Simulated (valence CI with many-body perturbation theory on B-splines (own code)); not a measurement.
# Te²⁺: settings changed one run at a time

Aim: see how the low levels and the ionisation energy of Te²⁺ respond to changed settings, and what each run costs. A reference run comes first.

The numbers are computed with an in-house CI+MBPT code version 6 (configuration interaction of the valence electrons, many-body perturbation theory for a frozen closed Dirac-Fock core, no-pair Dirac Hamiltonian, B-spline basis), except any that are marked as measured or tabulated.

### Step 1. Starting point

```
element                                      : tellurium (Z = 52, A = 130)
charge                                       : +2
frozen core                                  : [Kr] 4d10
start configuration of the valence electrons : 5s2 5p2
nuclear rms radius                           : 4.7423 fm
```

### Step 2. The reference run

Input settings:

```ini
atom Te  Z=52  mass_number=130  rms_radius_fm=4.7423
core [Kr] 4d10
valence 5s2 5p2
avg = 1
basis = S
breit = 1
cap = 10000
capref = 1200
cscale = 1
de = 0.0
dress = 0
eps = 2e-08
extrap = 1
h = 0.27
hh = 1
l2 = 3
lcore = 6
maxit = 60
n2 = 5
natural = 1
nlev = 20
nno = [3, 3, 3, 2, 1]
nroot = 26
nsp = [3, 3, 2, 1, 0]
pt2 = 1
qed = 1
rpa = 1
s1 = 1
s2 = 1
s3 = 1
screen = 1
tol = 2e-05
whole = 1
```

Launch:

```sh
$ python run_cv.py task.json out
```

task.json holds these settings and those of the later runs, which follow in the same process.

### Step 3. Changed: natural orbitals off

Settings: those of step 2 with these lines changed.

```diff
@@ -19,3 +19,3 @@
 n2 = 5
-natural = 1
+natural = 0
 nlev = 20
```

### Step 4. Changed: highest l in the core sums 5; orbitals per symmetry in Σ2 3

Settings: those of step 3 with these lines changed.

```diff
@@ -16,6 +16,6 @@
 l2 = 3
-lcore = 6
+lcore = 5
 maxit = 60
-n2 = 5
-natural = 0
+n2 = 3
+natural = 1
 nlev = 20
```

### Step 5. Changed: Davidson tolerance 0.0003

Settings: those of step 4 with these lines changed.

```diff
@@ -16,5 +16,5 @@
 l2 = 3
-lcore = 5
+lcore = 6
 maxit = 60
-n2 = 3
+n2 = 5
 natural = 1
@@ -31,3 +31,3 @@
 screen = 1
-tol = 2e-05
+tol = 0.0003
 whole = 1
```

### Step 6. Changed: Davidson tolerance 0.03

Settings: those of step 5 with these lines changed.

```diff
@@ -31,3 +31,3 @@
 screen = 1
-tol = 0.0003
+tol = 0.03
 whole = 1
```

Q: Predict the results.

As calculated:

```tsv
run	outcome	ionisation energy (eV)	its shift (eV)	mean size of level shifts (cm⁻¹)	time
reference	converged	27.7831	0	0	1.9 min
natural orbitals off	converged	27.7025	-0.0806	472	1.8 min
highest l in the core sums 5; orbitals per symmetry in Σ2 3	converged	27.8099	+0.0268	99	92 s
Davidson tolerance 0.0003	converged	27.7831	+1.02e-05	0.1	1.8 min
Davidson tolerance 0.03	converged, crude	27.7854	+0.00228	2.9	1.7 min
NIST (measured)	-	27.84	-	-	-
```

What this shows: The ionisation energy reacts most to «natural orbitals off» (-0.0806 eV) and least to «Davidson tolerance 0.0003» (+1.02e-05 eV). The reference run itself stands -0.0569 eV from the NIST entry (uncertainty 0.04 eV). Cautions: by estimate levels hold to under 0.1 % in light ions and to 0.1 to 0.5 % in heavy ones; some measured levels below the end of the list have no clear computed partner.

**Sources of the measured values.**

From NIST: ionisation energy of Te²⁺ 27.84 ± 0.04 eV.

Cost: 5 timed runs behind this needed 92 s to 1.9 min of wall time each (median 1.8 min), on one thread of Arm Neoverse N1. The hosts were shared with other jobs, which can slow a run.
